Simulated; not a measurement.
# LaInPt (P-62m): equation of state with a fit

The task is an equation of state with a fit, for LaInPt (P-62m).

Computed with the Python package of the program. Level of theory: DFT PBEsol, plane waves, PAW.

## 1. The structure

It takes space group P-62m (No. 189, hexagonal). The conventional cell has a = 7.721 Å, b = 7.721 Å, c = 4.184 Å, α = 90.00°, β = 90.00°, γ = 120.00°. La (site symmetry m2m) has 5 Pt at 3.13 to 3.20 Å and 6 In at 3.36 to 3.48 Å in its first shell of neighbours. In (site symmetry m2m) has 4 Pt at 2.82 to 2.97 Å in its first shell of neighbours. Around Pt (site symmetry -6) lie 3 In at 2.97 Å and 6 La at 3.13 Å. Pt (site symmetry -62m) has 6 In at 2.82 Å and 3 La at 3.20 Å in its first shell of neighbours.

The script holds or builds the structure itself.

## 2. The code

Contents of run_eos.py:

```python
'''Energy against volume for LaInPt, with a fit.'''

import dft as az
from ase.eos import EquationOfState
from ase.units import GPa
import numpy as np

XC = 'pbesol'
MESH = (4, 4, 7)

vectors0 = np.array([
    [7.72094, 0.0, 0.0],
    [-3.86047, 6.68653, 0.0],
    [0.0, 0.0, 4.1845],
])
sites = [
    ('La', [0.41395, 0.41395, 0.5]),
    ('La', [0.0, 0.58605, 0.5]),
    ('La', [0.58605, 0.0, 0.5]),
    ('In', [0.75507, 0.75507, 0.0]),
    ('In', [0.24493, 0.0, 0.0]),
    ('In', [0.0, 0.24493, 0.0]),
    ('Pt', [2 / 3, 1 / 3, 0.0]),
    ('Pt', [1 / 3, 2 / 3, 0.0]),
    ('Pt', [0.0, 0.0, 0.5]),
]


def on_lattice(cell):
    crystal = az.Crystal(lattice=az.Lattice.of(cell))
    for symbol, position in sites:
        crystal = crystal.atom(symbol, position)
    return crystal


def main() -> None:
    # scale the volume, keep shape and fractions
    volumes, energies = [], []
    for scale in np.linspace(0.92, 1.08, 7):
        cell = vectors0 * scale ** (1 / 3)
        base = (
            on_lattice(cell).calculation()
            .occupations(az.OccupationsMethod.GAUSSIAN)  # the run then minimises F = E - TS
            .functional(XC)
            .basis(34 * az.Ry)
            .kpoints(*MESH)  # the mesh must be finer for metals
        )
        summary = base.run(threads=1, pin='off').report
        volumes.append(abs(np.linalg.det(cell)) / len(sites))
        energies.append(summary['free_energy_ev'] / len(sites))
        print(f'V = {volumes[-1]:8.4f} A^3/atom  F = {energies[-1]:.5f} eV/atom')

    eos = EquationOfState(volumes, energies, eos='sj')
    v0, e0, bulk = eos.fit()
    print(f'V0 = {v0:.4f} A^3/atom, E0 = {e0:.5f} eV/atom, B = {bulk / GPa:.1f} GPa')


if __name__ == '__main__':
    main()
```

## 3. What the engine is handed

The package turns the script's settings into the engine's input (first run):

```yaml
crystal:
  lattice:
    - [7.509299971906214, 0.0, 0.0]
    - [-3.754649985953107, 6.503244364177167, 0.0]
    - [0.0, 0.0, 4.069797943312802]
  atoms:
    - { symbol: La, position: [0.41395, 0.41395, 0.5] }
    - { symbol: La, position: [0.0, 0.58605, 0.5] }
    - { symbol: La, position: [0.58605, 0.0, 0.5] }
    - { symbol: In, position: [0.75507, 0.75507, 0.0] }
    - { symbol: In, position: [0.24493, 0.0, 0.0] }
    - { symbol: In, position: [0.0, 0.24493, 0.0] }
    - { symbol: Pt, position: [0.6666666666666666, 0.3333333333333333, 0.0] }
    - { symbol: Pt, position: [0.3333333333333333, 0.6666666666666666, 0.0] }
    - { symbol: Pt, position: [0.0, 0.0, 0.5] }
basis:
  ecutwfc: 462.593566181796
kpoints:
  mp_grid:
    grid: [4, 4, 7]
hamiltonian:
  xc: pbesol
scf:
  occupations:
    method: gaussian
```

## 4. The run

Run with:

```bash
$ python run_eos.py
```

The program printed:

```text
V =  22.0831 A^3/atom  F = -8024.46020 eV/atom
V =  22.7232 A^3/atom  F = -8024.47542 eV/atom
V =  23.3633 A^3/atom  F = -8024.47830 eV/atom
V =  24.0034 A^3/atom  F = -8024.47065 eV/atom
V =  24.6434 A^3/atom  F = -8024.45399 eV/atom
V =  25.2835 A^3/atom  F = -8024.42967 eV/atom
V =  25.9236 A^3/atom  F = -8024.39880 eV/atom
V0 = 23.2045 A^3/atom, E0 = -8024.47864 eV/atom, B = 99.3 GPa
```

Wall time 2.8 min (1 thread of Arm Neoverse V2, shared host); peak memory 0.57 GiB.

## 5. What changed from run to run

The engine's inputs for some of the other runs:

Run 2, against run 1:

```diff
@@ -3,3 +3,3 @@
-    - [7.509299971906214, 0.0, 0.0]
-    - [-3.754649985953107, 6.503244364177167, 0.0]
-    - [0.0, 0.0, 4.069797943312802]
+    - [7.581163668303227, 0.0, 0.0]
+    - [-3.7905818341516135, 6.565480149181263, 0.0]
+    - [0.0, 0.0, 4.108745744691042]
```

Run 3, against run 1:

```diff
@@ -3,3 +3,3 @@
-    - [7.509299971906214, 0.0, 0.0]
-    - [-3.754649985953107, 6.503244364177167, 0.0]
-    - [0.0, 0.0, 4.069797943312802]
+    - [7.651690170990294, 0.0, 0.0]
+    - [-3.825845085495147, 6.626557890494128, 0.0]
+    - [0.0, 0.0, 4.146968830286065]
```

Run 4, against run 1:

```diff
@@ -3,3 +3,3 @@
-    - [7.509299971906214, 0.0, 0.0]
-    - [-3.754649985953107, 6.503244364177167, 0.0]
-    - [0.0, 0.0, 4.069797943312802]
+    - [7.72094, 0.0, 0.0]
+    - [-3.86047, 6.68653, 0.0]
+    - [0.0, 0.0, 4.1845]
```

## 6. What each run gave

From the records of these 7 runs:

| run | volume (Å³/atom) | energy from run 3 (meV/atom) | SCF cycles | CPU time (s) |
| --- | --- | --- | --- | --- |
| 1 | 22.083 | 18.11 | 8 | 22 |
| 2 | 22.723 | 2.88 | 8 | 22 |
| 3 | 23.363 | 0.00 | 8 | 23 |
| 4 | 24.003 | 7.65 | 8 | 23 |
| 5 | 24.643 | 24.31 | 8 | 24 |
| 6 | 25.284 | 48.64 | 8 | 24 |
| 7 | 25.924 | 79.50 | 8 | 25 |

Energies are free energies F = E - TS of the smeared occupations. 

## 7. Results

| quantity | value |
| --- | --- |
| runs compared | 7 |
| range of energy | 79.50 meV/atom |
| lowest point, volume (Å³/atom) | 23.363 |
| equilibrium volume (fit) | 23.20 Å³/atom |
| bulk modulus (fit) | 99 GPa |

What this shows: From that minimum the energy rises by 18.4 meV an atom on the compressed side and 79.8 meV on the expanded side. Notes:
- Shape and fractional positions are held along the curve, so the bulk modulus is an upper value where they are free to relax.
- For a metal this k-point mesh is coarse: on a finer one energies can move by several to tens of meV an atom and pressures by half a GPa or more, differences at one mesh by less.
- Spin-orbit coupling, which matters for elements this heavy, is left out.
- This cell is a computed structure, which may not be the phase found in nature.
